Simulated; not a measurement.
# LaOF (R-3m): phonons and dielectric response

Aim: the lattice vibrations of LaOF (R-3m) at its relaxed cell, and whether any of them is unstable, with its dielectric response.

Program: an electronic-structure code. Level of theory: DFT PBEsol, scalar-relativistic, plane waves, PAW. These are calculated values, not measurements.

2 further runs of the same task are left out: 1 that didn't finish, 1 set aside as unsound or not needed.

### 1 The system as given

The structure is trigonal, space group R-3m (No. 166). The conventional cell has a = 4.014 Å, b = 4.014 Å, c = 20.068 Å, α = 90.00°, β = 90.00°, γ = 120.00°. Around La (site symmetry 3m) lie 4 O at 2.38 to 2.40 Å and 4 F at 2.56 to 2.59 Å. O (site symmetry 3m) has 4 La at 2.38 to 2.40 Å as nearest neighbours. F (site symmetry 3m) has 4 La at 2.56 to 2.59 Å as nearest neighbours.

Structure file:

```xyz
6
Lattice="2.0069 1.1587 6.6895 -2.0069 1.1587 6.6895 0.0000 -2.3173 6.6895" Properties=species:S:1:pos:R:3 pbc="T T T"
La    0.0000    0.0000    4.8517
La    0.0000    0.0000   15.2168
O     0.0000    0.0000    2.4706
O     0.0000    0.0000   17.5979
F     0.0000    0.0000    7.4460
F     0.0000    0.0000   12.6224
```

This cell comes from an earlier session at PBEsol: 15.555 Å³/atom at -0.03 GPa, on a 8×8×8 mesh.

### 2 Optical spectrum of independent particles

File input.yaml:

```yaml
crystal:
  lattice:
    - [2.0068823981, 1.1586740928, 6.6894950815]
    - [-2.0068823981, 1.1586740928, 6.6894950815]
    - [0.0, -2.3173481856, 6.6894950815]
  atoms:
    - { symbol: La, position: [0.2417558567, 0.2417558567, 0.2417558567] }
    - { symbol: La, position: [0.7582441433, 0.7582441433, 0.7582441433] }
    - { symbol: O, position: [0.1231067984, 0.1231067984, 0.1231067984] }
    - { symbol: O, position: [0.8768932016, 0.8768932016, 0.8768932016] }
    - { symbol: F, position: [0.3710318322, 0.3710318322, 0.3710318322] }
    - { symbol: F, position: [0.6289681678, 0.6289681678, 0.6289681678] }
basis:
  ecutwfc: 420
  ecutrho_ratio: 4
kpoints:
  mp_grid: { grid: [8, 8, 8] }
hamiltonian:
  xc: pbesol
scf:
  occupations: { method: gaussian, width: 0.05 }
  n_extra_bands: 42
output:
  forces: true
  stress: true
  eigenvalues: true
  optics: { de: 0.05 }
  efg: {}
```

Run with:

```sh
$ dft run input.yaml --threads 4 --pin off --max-ram 8192MiB --backend cpu --events-out ev --progress --plain --runs-dir out
```

What it wrote:

```text
Warning: RAYON_NUM_THREADS=4 ignored (pool sized by the plan → 4); use --threads N
basis.fft_grid_basis auto: the FFT boxes are laid along the combinations [[1, 0, -1], [0, 1, -1], [0, 0, 1]] of the cell's own vectors, 4.014, 4.014 and 7.080 Å long. The dense box has 27×27×48 points. Along the cell's own vectors, as sized, it would have 48×48×48, 3.16 times as many. Of the 12 symmetry operations that the crystal satisfies within crystal.symmetry.tolerance (time reversal apart; of a slab, those that keep its plane) the dense box along the cell's own vectors carries 12, and the one as laid loses 8 of those. basis.fft_grid_basis: typed keeps the cell's own vectors: state it where this run's energies or levels are differenced outside the engine with another run's, or held beside a run that keeps those vectors.
scf.n_extra_bands = 42 over 24 filled bands (N_el = 48.0): the run solves 66 bands
La: output.efg is read without spin–orbit coupling, which moves field gradients at and beside such atoms by some per cent and up to a factor of two; PAW files take it under magnetization.noncollinear and magnetization.spin_orbit
Engine: dft, aarch64-unknown-linux-gnu
Pseudopotentials: kind: paw
Pseudopotential: La, paw, valence charge 11, recommended cutoff 420 eV (normal), La.paw
Pseudopotential: O, paw, valence charge 6, recommended cutoff 420 eV (normal), O.paw
Pseudopotential: F, paw, valence charge 7, recommended cutoff 420 eV (normal), F.paw
Functional definition: PBEsol
  exchange = pbesol_x
  correlation = pbesol_c
Crystal: 6 atoms, lattice volume = 93.331 Å³
Basis set: ecut = 420 eV, 1817 PW (Γ), FFT grids on a1−a3, a2−a3, a3, exchange–correlation on 54×54×96 points (8 copies of the dense FFT grid, shifted against one another)
Bands: 66, of which v1, the nominal top of the filled ones, is band 24 counted from 1 (23 counted from 0)
Symmetry: 12 space group operations
Space group: R-3m (ITA 166), of the structure as read, at distance tolerance 4.5e-5 Å
k-points: 65 of 512
Non-local potential: La, projectors of the file, l = 0: 3, l = 1: 2, l = 2: 2, l = 3: 3
Non-local potential: O, projectors of the file, l = 0: 2, l = 1: 2, l = 2: 1
Non-local potential: F, projectors of the file, l = 0: 2, l = 1: 2, l = 2: 1
PAW form: soft (Blöchl's): semilocal exchange-correlation on the pseudo side does not see the compensation charge
PAW frozen core: La, regenerated for the run's functional, and the local potential with it (the file was generated under x = pbe(κ = 0.804, μ = 0.2195149727645171), c = pbe(β = 0.06672455060314922))
PAW frozen core: O, regenerated for the run's functional, and the local potential with it (the file was generated under x = pbe(κ = 0.804, μ = 0.2195149727645171), c = pbe(β = 0.06672455060314922))
PAW frozen core: F, regenerated for the run's functional, and the local potential with it (the file was generated under x = pbe(κ = 0.804, μ = 0.2195149727645171), c = pbe(β = 0.06672455060314922))
PAW one-centre angular grid: La, 590 points (default); XC on 64 Gauss nodes
PAW one-centre angular grid: O, 110 points (default); XC on 64 Gauss nodes
PAW one-centre angular grid: F, 110 points (default); XC on 64 Gauss nodes
Initial density: superposition of atomic densities (neutral atoms: chi_scale 0, normalization atom), corrected by the library's trained network
Initial wavefunctions: pseudopotential atomic-orbital guess
Functional: x = pbesol(κ = 0.804, μ = 0.12345679012345678), c = pbesol(β = 0.046)
SCF iter   1: F=—  HF=-15057.763027 eV  |F-HF|=—  |Δ(HF+E_count)|=         —  Δρ=1.61e-2  dr2=1.91e-1  ethr=1.77e-3  ⟨swp⟩=5.0  Hψ=18075  notcnv=0  defer=1039
preconditioner: auto → Resta (q_TF=auto, 2.442 Å⁻¹)  ε∞=2.7  [insulator: Δε(μ)=4.126 eV  Ē_g=19.631 eV  σ=0.050 eV  W_gap=1.00  n_scr=28 (ndim 8)  ℏωp=25.5 eV  f_vac=0.070  D(μ)=0.00/eV (n_scr^D=0)  ε∞_Penn≈2.7]
SCF iter   2: F=—  HF=-15057.726663 eV  |F-HF|=—  |Δ(HF+E_count)|=   3.64e-2  Δρ=6.71e-3  dr2=3.21e-2  ethr=3.98e-4  ⟨swp⟩=2.6  Hψ=6534  notcnv=0  defer=2256
SCF iter   3: F=—  HF=-15057.719468 eV  |F-HF|=—  |Δ(HF+E_count)|=   7.19e-3  Δρ=1.13e-3  dr2=9.17e-4  ethr=6.69e-5  ⟨swp⟩=2.0  Hψ=3579  notcnv=0  defer=2259
SCF iter   4: F=—  HF=-15057.719699 eV  |F-HF|=—  |Δ(HF+E_count)|=   2.31e-4  Δρ=5.52e-4  dr2=2.33e-4  ethr=1.91e-6  ⟨swp⟩=2.0  Hψ=3721  notcnv=0  defer=2259
SCF iter   5: F=—  HF=-15057.719765 eV  |F-HF|=—  |Δ(HF+E_count)|=   6.56e-5  Δρ=1.25e-4  dr2=1.74e-5  ethr=4.86e-7  ⟨swp⟩=2.0  Hψ=2840  notcnv=0  defer=2259
SCF iter   6: F=—  HF=-15057.719803 eV  |F-HF|=—  |Δ(HF+E_count)|=   3.81e-5  Δρ=3.64e-5  dr2=1.23e-6  ethr=3.62e-8  ⟨swp⟩=2.0  Hψ=2943  notcnv=0  defer=2259
SCF iter   7: F=—  HF=-15057.719805 eV  |F-HF|=—  |Δ(HF+E_count)|=   2.40e-6  Δρ=6.55e-6  dr2=6.90e-8  ethr=2.56e-9  ⟨swp⟩=2.0  Hψ=5275  notcnv=0  defer=2244
SCF iter   8: F=—  HF=-15057.719805 eV  |F-HF|=—  |Δ(HF+E_count)|=   1.20e-7  Δρ=2.66e-6  dr2=5.91e-9  ethr=1.44e-10  ⟨swp⟩=2.0  Hψ=3292  notcnv=0  defer=2244
SCF iter   9: F=—  HF=-15057.719805 eV  |F-HF|=—  |Δ(HF+E_count)|=   5.06e-9  Δρ=3.43e-7  dr2=1.08e-10  ethr=1.23e-11  ⟨swp⟩=2.0  Hψ=3332  notcnv=0  defer=2244
SCF iter  10: F=-15057.719805 eV  HF=-15057.719805 eV  |F-HF|=1.82e-11  |Δ(HF+E_count)|=  4.09e-10  Δρ=5.84e-8  dr2=4.82e-12  ethr=1.00e-12  ⟨swp⟩=13.8  Hψ=29470  notcnv=0
SCF 1 converged in 10 iterations: F = -15057.719805 eV  dr2 = 4.82e-12
Optics k sum: 0 of 65 k-points
[...]
NSCF: frozen V_eff on 1 k-points
NSCF: frozen V_eff on 1 k-points
NSCF: frozen V_eff on 1 k-points
SCF converged after 10 iterations
Free energy (F): -15057.719805 eV
Harris-Foulkes:  -15057.719805 eV  (|F-HF|=1.82e-11)
Internal energy: -15057.719805 eV  (E = F + TS)
E sigma→0 (E₀):  -15057.719805 eV
Fermi energy:    10.585336 eV
--- Per-component energies (eV) ---
  E_band       = -78.035733
  E_kinetic    = 1149.494103
  E_local      = -2402.345817  (includes V_loc(G=0)·N_el)
  E_nonlocal   = 439.939454
  E_hartree    = 878.982299
  E_xc         = -582.735392
  E_vxc        = -688.278560  (∫ρ·V_xc dr)
  E_paw        = -11350.668415  (= ΣΔE_a)
  E_vpaw       = -334.818377  (= ΣTr[D̂ρ^β])
  E_aug_tail   = 0.008866  (compensation charges beyond the density's cutoff)
  E_ewald      = -3190.889383
  E_core_change = 0.494480  (= ΣΔE_core)
  E_smearing   = -0.000000  (= −TS)
  E_closure    = -0.000000  (closes the sum)
  Σ components = -15057.719805   (vs F -15057.719805, Δ=0.00e0)
--- Forces (eV/Å), atoms counted from 1 ---
  atom   1  La     0.00000000     0.00000000    -0.00049298
  atom   2  La     0.00000000    -0.00000000     0.00049298
  atom   3  O      0.00000000    -0.00000000     0.00001330
  atom   4  O      0.00000000     0.00000000    -0.00001330
  atom   5  F      0.00000000     0.00000000    -0.00001074
  atom   6  F      0.00000000    -0.00000000     0.00001074
  max |Σ_I F_I| component: 2.31e-18 eV/Å
--- Stress (GPa, compression-positive) ---
       -0.036927       0.000000       0.000000
        0.000000      -0.036927       0.000000
        0.000000       0.000000      -0.028222
  P = ⅓ Tr σ = -0.0340 GPa (-0.340 kbar)
--- PAW observables at the nuclei: V_zz in 10²¹ V/m², potentials from the cell's mean, atoms counted from 1 ---
  atom   1  La V_zz =    +1.364558   η = 0.0000   by run symmetry: allowed
            electrostatic potential = -9876.627239 V   contact ρ = none
  atom   2  La V_zz =    +1.364558   η = 0.0000   by run symmetry: allowed
            electrostatic potential = -9876.627239 V   contact ρ = none
  atom   3  O  V_zz =    -0.380619   η = 0.0000   by run symmetry: allowed
            electrostatic potential = -627.009584 V   contact ρ = none
  atom   4  O  V_zz =    -0.380619   η = 0.0000   by run symmetry: allowed
            electrostatic potential = -627.009584 V   contact ρ = none
  atom   5  F  V_zz =    +0.738213   η = 0.0000   by run symmetry: allowed
            electrostatic potential = -742.116307 V   contact ρ = none
  atom   6  F  V_zz =    +0.738213   η = 0.0000   by run symmetry: allowed
            electrostatic potential = -742.116307 V   contact ρ = none
--- Band table (eV; the first three rows and the last of 65) ---
  k-point 0: bands = ["-21.2623", "-21.0549", "-13.6752", "-13.2797", "-7.9666", "-6.8815", "-4.7955", "-4.7955", "-4.5714", "-4.5714", "-4.5404", "-3.6222", "3.9040", "4.0600", "4.0600", "4.7314", "4.7314", "5.1326", "7.0754", "7.0817", "7.0817", "7.2302", "7.2302", "7.9798", "13.0556", "13.7650", "13.7887", "13.7887", "13.9192", "13.9192", "13.9330", "13.9330", "13.9504", "13.9873", "13.9873", "13.9968", "14.0139", "14.1800", "14.3967", "14.7569", "14.7569", "15.3106", "15.3106", "16.1499", "16.4598", "18.4845", "18.4845", "19.0730", "19.0730", "19.6256", "21.0957", "23.3407", "23.3620", "23.3620", "26.4209", "26.4209", "26.9362", "28.9888", "28.9888", "29.1032", "30.7511", "30.7511", "31.8327", "32.0500", "32.0500", "32.6233"]
  k-point 1: bands = ["-21.2363", "-21.0434", "-13.6765", "-13.3139", "-8.0583", "-7.1453", "-4.8328", "-4.6407", "-4.6155", "-4.5802", "-4.4796", "-3.5478", "3.9619", "4.1245", "4.2095", "4.8393", "4.8598", "5.0408", "6.9553", "7.0632", "7.1176", "7.2050", "7.3378", "7.9786", "13.1383", "13.7695", "13.7715", "13.8166", "13.8169", "13.9090", "13.9166", "13.9627", "13.9912", "13.9918", "13.9950", "14.0339", "14.0534", "14.1857", "14.4667", "14.7060", "14.7979", "15.0731", "15.4581", "16.2844", "17.0381", "18.3048", "18.4479", "18.7746", "18.9889", "19.7138", "21.2583", "22.8670", "23.4904", "23.5777", "26.0074", "26.4497", "27.1469", "28.6332", "28.7969", "29.6467", "30.1979", "30.5316", "30.8871", "31.4113", "31.6933", "32.2316"]
  k-point 2: bands = ["-21.1694", "-21.0186", "-13.6785", "-13.4009", "-8.2509", "-7.6431", "-4.9198", "-4.7626", "-4.7192", "-4.5534", "-4.0446", "-3.3649", "4.1615", "4.2723", "4.4208", "4.9767", "5.0443", "5.0739", "6.6622", "7.0760", "7.1534", "7.3820", "7.5990", "7.9750", "13.0780", "13.6819", "13.7327", "13.7871", "13.8129", "13.8536", "13.8559", "13.9614", "14.0021", "14.0176", "14.0418", "14.0597", "14.0862", "14.2282", "14.5465", "14.7659", "14.9827", "15.3695", "15.7539", "16.5630", "17.1588", "18.0031", "18.3313", "18.4560", "18.7582", "20.1831", "21.8247", "22.1748", "23.8647", "24.1457", "24.6681", "26.4586", "27.2996", "27.8108", "28.6270", "29.0504", "29.3224", "29.7469", "30.6611", "30.9141", "31.7005", "31.9202"]
  k-point 64: bands = ["-21.2047", "-21.1165", "-13.6560", "-13.2800", "-8.0095", "-6.8829", "-4.7469", "-4.7469", "-4.6247", "-4.6247", "-4.3944", "-3.7790", "4.2131", "4.2143", "4.2143", "4.6188", "4.6188", "5.1638", "6.7292", "7.0510", "7.0510", "7.1747", "7.1747", "7.7609", "13.3014", "13.7878", "13.7878", "13.8337", "13.8337", "13.9072", "13.9405", "13.9531", "13.9531", "13.9991", "14.0116", "14.0168", "14.0168", "14.2502", "14.7514", "14.7514", "15.1598", "15.3588", "15.4378", "15.4378", "17.3376", "18.3560", "18.6708", "18.6708", "18.9052", "18.9052", "21.4805", "21.6027", "24.6994", "24.6994", "24.7908", "24.7908", "28.9682", "28.9682", "29.3657", "29.3657", "30.0139", "30.2985", "31.7895", "32.3293", "32.3293", "32.3534"]
```

Run time: 53 s. Hardware: 4 threads of Arm Neoverse V1, shared host; peak memory 1.9 GiB.

The dielectric function:

```csv
energy (eV),ε2 xx,ε2 yy,ε2 zz,ε1 xx,ε1 yy,ε1 zz
0.00,0.00,0.00,0.00,3.96,3.96,3.86
0.50,0.00,0.00,0.00,3.98,3.98,3.87
1.00,0.00,0.00,0.00,4.00,4.00,3.89
1.50,0.00,0.00,0.00,4.06,4.06,3.94
2.00,0.00,0.00,0.00,4.13,4.13,4.01
2.50,0.00,0.00,0.00,4.25,4.25,4.11
3.00,0.00,0.00,0.00,4.40,4.40,4.25
3.50,0.00,0.00,0.00,4.62,4.62,4.44
4.00,0.00,0.00,0.00,4.95,4.95,4.77
4.50,0.01,0.01,0.24,5.52,5.52,5.12
5.00,0.12,0.12,0.31,6.91,6.91,5.98
5.50,3.56,3.56,1.74,6.15,6.15,6.19
6.00,3.72,3.72,2.83,3.19,3.19,4.98
6.50,2.40,2.40,3.07,4.85,4.85,4.69
7.00,2.58,2.58,2.39,4.48,4.48,4.42
7.50,2.85,2.85,2.78,5.30,5.30,5.56
8.00,3.79,3.79,4.05,4.53,4.53,6.04
8.50,4.78,4.78,5.64,4.92,4.92,3.69
9.00,7.20,7.20,5.30,2.72,2.72,3.75
9.50,4.28,4.28,5.80,1.15,1.15,2.94
10.00,6.70,6.70,5.72,2.04,2.04,1.05
10.50,5.06,5.06,6.24,-0.07,-0.07,-0.13
11.00,4.02,4.02,5.44,-1.35,-1.35,-1.21
11.50,2.28,2.28,2.55,-1.89,-1.89,-2.21
```

(Continued in part 2 of 2.)
